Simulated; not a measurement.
# CH9HfNO3Si: a spread of methods and bases

How do the results and run time of CH9HfNO3Si respond when the settings are drawn wide?

Program: an electronic-structure code, Gaussian basis. Level of theory: the settings change from run to run. These are calculated values, not measurements.

2 further runs of the same task are left out: 1 for a known fault of the program, 1 that didn't finish.

## Step 1: The relaxed structure

The geometry comes from an earlier relaxation with PBE0-D4 in a triple-zeta def2 set; it is a stationary point, not always the lowest conformer. Hf takes a core potential in def2 sets; no spin-orbit term is included.

SMILES `C[O][Hf]([NH2])([OH])[O][SiH3]`, 16 atoms, charge 0, spin multiplicity 1.

Atoms are counted from 1 here; the program's logs count them from 0.

Bond lengths: C1–O2 1.386 Å, C1–H8 1.096 Å, C1–H9 1.096 Å, C1–H10 1.096 Å, O2–Hf3 1.917 Å, Hf3–N4 2.041 Å, Hf3–O5 1.929 Å, Hf3–O6 1.965 Å, N4–H11 1.010 Å, N4–H12 1.010 Å, O5–H13 0.951 Å, O6–Si7 1.623 Å, Si7–H14 1.490 Å, Si7–H15 1.489 Å, Si7–H16 1.489 Å. Angles: O2–C1–H8 110.6°, O2–C1–H9 110.9°, O2–C1–H10 110.7°, H8–C1–H9 108.1°, H8–C1–H10 108.2°, H9–C1–H10 108.2°, C1–O2–Hf3 176.7°, O2–Hf3–N4 107.9°, O2–Hf3–O5 115.3°, O2–Hf3–O6 107.3°, N4–Hf3–O5 106.7°, N4–Hf3–O6 110.0°, O5–Hf3–O6 109.7°, Hf3–N4–H11 124.9°, Hf3–N4–H12 126.4°, H11–N4–H12 108.7°, Hf3–O5–H13 162.2°, Hf3–O6–Si7 173.0° and more.

## Step 2: SVWN5/def2-SVP

Options: atoms shaken by 0.15 Å.

in.yaml

```yaml
crystal:
  periodic: [false, false, false]
  atoms:
    - {symbol: C, position_ang: [1.604566, -1.117536, 2.189543]}
    - {symbol: O, position_ang: [1.292287, -0.558162, 1.078674]}
    - {symbol: Hf, position_ang: [0.862640, 0.423580, -0.495846]}
    - {symbol: N, position_ang: [0.876288, -1.195603, -2.074213]}
    - {symbol: O, position_ang: [1.640900, 1.865426, -1.165729]}
    - {symbol: O, position_ang: [-1.383312, 0.746053, -0.516750]}
    - {symbol: Si, position_ang: [-3.023227, 1.149621, -0.534675]}
    - {symbol: H, position_ang: [1.971210, -2.316540, 1.940875]}
    - {symbol: H, position_ang: [2.289281, -0.337847, 2.738958]}
    - {symbol: H, position_ang: [0.811982, -1.209158, 2.917400]}
    - {symbol: H, position_ang: [1.294776, -0.774111, -2.994975]}
    - {symbol: H, position_ang: [0.857769, -2.376987, -2.184514]}
    - {symbol: H, position_ang: [2.350941, 2.646619, -0.894916]}
    - {symbol: H, position_ang: [-3.495470, 0.096583, -0.219899]}
    - {symbol: H, position_ang: [-3.049718, 1.822403, -1.612372]}
    - {symbol: H, position_ang: [-3.318603, 1.738507, 0.899763]}
basis:
  gaussian: {orbitals: def2-SVP}
hamiltonian: {xc: {name: SVWN5}}
output: {forces: true}
```

Run with:

```sh
$ dft run in.yaml --threads 2 --pin off --events-out ev --progress --plain --max-ram 20480MiB --backend cpu
```

Log, cut to the lines that bear on the results:

```text
Functional definition: SVWN5
  name "SVWN5"
  cite "Dirac, Proc. Camb. Phil. Soc. 26, 376 (1930) doi:10.1017/S0305004100016108"
  cite "Slater, Phys. Rev. 81, 385 (1951) doi:10.1103/PhysRev.81.385"
  cite "Vosko, Wilk & Nusair, Can. J. Phys. 58, 1200 (1980) doi:10.1139/p80-159"
[...]
1791 factors; their error is unknown
[...]
mean field -17889.21051382 eV, -657.4163606405 hartree, gradient 1.6e-5 eV, S^2 0.000000; 0 other end points of the search recorded, 0 dependent functions left out
[...]
reference -17889.21059200 eV, -657.4163635136 hartree; 36, 36 occupied and 129, 129 virtual orbitals, 1791 factors
Total energy: -17889.21059200 eV, -657.4163635136 hartree
Atom 0 at     1.604566    -1.117536     2.189543 Å, force     3.167999    -2.535987     2.611160 eV/Å
Atom 1 at     1.292287    -0.558162     1.078674 Å, force    -1.202336     2.065892    -3.383928 eV/Å
Atom 2 at     0.862640     0.423580    -0.495846 Å, force    -8.385822    -7.854935    -1.008823 eV/Å
Atom 3 at     0.876288    -1.195603    -2.074213 Å, force     1.180270    -0.558255    -0.336216 eV/Å
Atom 4 at     1.640900     1.865426    -1.165729 Å, force     6.032320     7.964835    -0.586173 eV/Å
Atom 5 at    -1.383312     0.746053    -0.516750 Å, force     3.322261     0.027036     0.257431 eV/Å
Atom 6 at    -3.023227     1.149621    -0.534675 Å, force     7.306047     4.628778     4.979549 eV/Å
Atom 7 at     1.971210    -2.316540     1.940875 Å, force    -0.194622     2.895571     1.170075 eV/Å
Atom 8 at     2.289281    -0.337847     2.738958 Å, force     0.192008    -1.868495    -0.167511 eV/Å
Atom 9 at     0.811982    -1.209158     2.917400 Å, force    -1.374048    -0.337088     0.588251 eV/Å
Atom 10 at     1.294776    -0.774111    -2.994975 Å, force    -0.868777    -1.165872     1.599957 eV/Å
Atom 11 at     0.857769    -2.376987    -2.184514 Å, force     0.130527     4.322462     0.569297 eV/Å
Atom 12 at     2.350941     2.646619    -0.894916 Å, force    -2.593550    -2.643435    -1.352757 eV/Å
Atom 13 at    -3.495470     0.096583    -0.219899 Å, force    -5.162813    -9.280081     1.547835 eV/Å
Atom 14 at    -3.049718     1.822403    -1.612372 Å, force    -1.386846     3.660556    -5.520415 eV/Å
Atom 15 at    -3.318603     1.738507     0.899763 Å, force    -0.162619     0.679018    -0.967730 eV/Å
Dipole moment:     0.787657     0.337060     0.053587 e Å
```

Wall time 3.1 s (2 threads of AMD EPYC 7R13, shared host).

Largest force 11.534 eV/Å, dipole 4.12 D.

## Step 3: revPBE/def2-TZVPD

Set apart from the defaults: charge +1, multiplicity 2, D3(BJ) with three-body dispersion.

in.yaml

```yaml
crystal:
  periodic: [false, false, false]
  atoms:
    - {symbol: C, position_ang: [1.483115, -1.229132, 2.284878]}
    - {symbol: O, position_ang: [1.119590, -0.644709, 1.081318]}
    - {symbol: Hf, position_ang: [0.601870, 0.259131, -0.527967]}
    - {symbol: N, position_ang: [0.830598, -1.046379, -2.080621]}
    - {symbol: O, position_ang: [1.641167, 1.824712, -0.963728]}
    - {symbol: O, position_ang: [-1.290517, 0.752816, -0.338450]}
    - {symbol: Si, position_ang: [-2.886774, 1.047100, -0.342612]}
    - {symbol: H, position_ang: [1.915931, -2.221341, 2.115988]}
    - {symbol: H, position_ang: [2.227058, -0.617046, 2.806737]}
    - {symbol: H, position_ang: [0.611985, -1.341899, 2.939761]}
    - {symbol: H, position_ang: [1.136362, -0.793070, -3.009124]}
    - {symbol: H, position_ang: [0.666004, -2.042147, -2.055276]}
    - {symbol: H, position_ang: [2.150717, 2.623700, -0.885218]}
    - {symbol: H, position_ang: [-3.657005, -0.227750, -0.328236]}
    - {symbol: H, position_ang: [-3.277807, 1.817045, -1.555827]}
    - {symbol: H, position_ang: [-3.272312, 1.838957, 0.858365]}
basis:
  gaussian: {orbitals: def2-TZVPD}
total_charge: 1
magnetization: {spin_polarized: true, initial_magnetization: 1}
hamiltonian: {xc: {name: revPBE}, dispersion: d3bjatm}
output: {forces: true}
```

Run with:

```sh
$ dft run in.yaml --threads 2 --pin off --events-out ev --progress --plain --max-ram 20480MiB --backend cuda --devices 0, --max-vram 18GiB
```

Log, cut to the lines that bear on the results:

```text
Functional definition: revPBE
  name "revPBE"
  cite "Zhang & Yang, Phys. Rev. Lett. 80, 890 (1998) doi:10.1103/PhysRevLett.80.890"
  cite "Perdew, Burke & Ernzerhof, Phys. Rev. Lett. 77, 3865 (1996) doi:10.1103/PhysRevLett.77.3865"
[...]
2006 factors; their error is unknown
[...]
mean field -17999.02172093 eV, -661.4518480691 hartree, gradient 5.3e-6 eV, S^2 0.755011; 8 other end points of the search recorded, 0 dependent functions left out
[...]
reference -17999.02181743 eV, -661.4518516154 hartree; 36, 35 occupied and 325, 326 virtual orbitals, 2006 factors
Total energy: -17999.72164901 eV, -661.4775699517 hartree
Atom 0 at     1.483115    -1.229132     2.284878 Å, force     0.204320     0.186643     0.773666 eV/Å
Atom 1 at     1.119590    -0.644709     1.081318 Å, force     0.021160    -0.255186    -0.329231 eV/Å
[...]
Atom 6 at    -2.886774     1.047100    -0.342612 Å, force    -1.563072    -0.025071    -0.274231 eV/Å
Atom 7 at     1.915931    -2.221341     2.115988 Å, force     0.067662    -0.329664    -0.131287 eV/Å
Atom 8 at     2.227058    -0.617046     2.806737 Å, force     0.207744     0.106560     0.006874 eV/Å
Atom 9 at     0.611985    -1.341899     2.939761 Å, force    -0.281029    -0.143847     0.050033 eV/Å
Atom 10 at     1.136362    -0.793070    -3.009124 Å, force     0.251619     0.104013    -0.681344 eV/Å
Atom 11 at     0.666004    -2.042147    -2.055276 Å, force    -0.177814    -0.703289    -0.083024 eV/Å
Atom 12 at     2.150717     2.623700    -0.885218 Å, force     0.446369     0.695409     0.069755 eV/Å
Atom 13 at    -3.657005    -0.227750    -0.328236 Å, force     0.065674    -0.149103     0.104181 eV/Å
Atom 14 at    -3.277807     1.817045    -1.555827 Å, force     0.120416     0.200089    -0.107668 eV/Å
Atom 15 at    -3.272312     1.838957     0.858365 Å, force     0.074617     0.196068     0.280905 eV/Å
Dipole moment:     0.190672    -0.443686    -0.079151 e Å
```

Wall time 12 s (1 × H100 (card shared with other runs) with 2 threads of AMD EPYC 7R13, shared host); peak host memory 1 GiB.

Largest force 2.402 eV/Å, ⟨S²⟩ 0.755.

## Step 4: SPW92/x2c-TZVPPall

Options: the search for lower states set to light.

in.yaml: that of step 3 with these lines changed.

```diff
@@ -20,6 +20,5 @@
 basis:
-  gaussian: {orbitals: def2-TZVPD}
-total_charge: 1
-magnetization: {spin_polarized: true, initial_magnetization: 1}
-hamiltonian: {xc: {name: revPBE}, dispersion: d3bjatm}
+  gaussian: {orbitals: x2c-TZVPPall}
+hamiltonian: {xc: {name: SPW92}}
+scf: {lower_state_search: light}
 output: {forces: true}
```

Launched as before.

Log, cut to the lines that bear on the results:

```text
Functional definition: SPW92
  name "SPW92"
  cite "Dirac, Proc. Camb. Phil. Soc. 26, 376 (1930) doi:10.1017/S0305004100016108"
  cite "Slater, Phys. Rev. 81, 385 (1951) doi:10.1103/PhysRev.81.385"
  cite "Perdew & Wang, Phys. Rev. B 45, 13244 (1992) doi:10.1103/PhysRevB.45.13244"
[...]
2416 factors; their error is unknown
[...]
mean field -426716.28397228 eV, -15681.5341972955 hartree, gradient 5.0e-5 eV, S^2 0.000000; 0 other end points of the search recorded, 0 dependent functions left out
[...]
reference -426716.28405124 eV, -15681.5342001972 hartree; 66, 66 occupied and 354, 354 virtual orbitals, 2416 factors
Total energy: -426716.28405124 eV, -15681.5342001972 hartree
Relativity: scalar
Atom 0 at     1.483115    -1.229132     2.284878 Å, force    -0.129381     0.223888    -0.434559 eV/Å
[...]
Atom 6 at    -2.886774     1.047100    -0.342612 Å, force     0.110892    -0.026755    -0.008189 eV/Å
Atom 7 at     1.915931    -2.221341     2.115988 Å, force     0.114390    -0.261255    -0.045862 eV/Å
Atom 8 at     2.227058    -0.617046     2.806737 Å, force     0.195470     0.158599     0.136193 eV/Å
Atom 9 at     0.611985    -1.341899     2.939761 Å, force    -0.230128    -0.030522     0.171356 eV/Å
Atom 10 at     1.136362    -0.793070    -3.009124 Å, force     0.139089     0.167830    -0.407624 eV/Å
Atom 11 at     0.666004    -2.042147    -2.055276 Å, force    -0.088929    -0.446771     0.060754 eV/Å
Atom 12 at     2.150717     2.623700    -0.885218 Å, force     0.338576     0.528148     0.078898 eV/Å
Atom 13 at    -3.657005    -0.227750    -0.328236 Å, force    -0.062892    -0.123859     0.001972 eV/Å
Atom 14 at    -3.277807     1.817045    -1.555827 Å, force    -0.025817     0.073098    -0.115929 eV/Å
Atom 15 at    -3.272312     1.838957     0.858365 Å, force    -0.023045     0.073058     0.114855 eV/Å
Dipole moment:     0.416535    -0.075701     0.120796 e Å
```

Run time: 5 s. Hardware: 1 × H100 (card shared with other runs) with 2 threads of AMD EPYC 7R13, shared host; peak host memory 0.94 GiB.

Largest force 1.490 eV/Å, dipole 2.11 D.

[end of part 1 of 2]
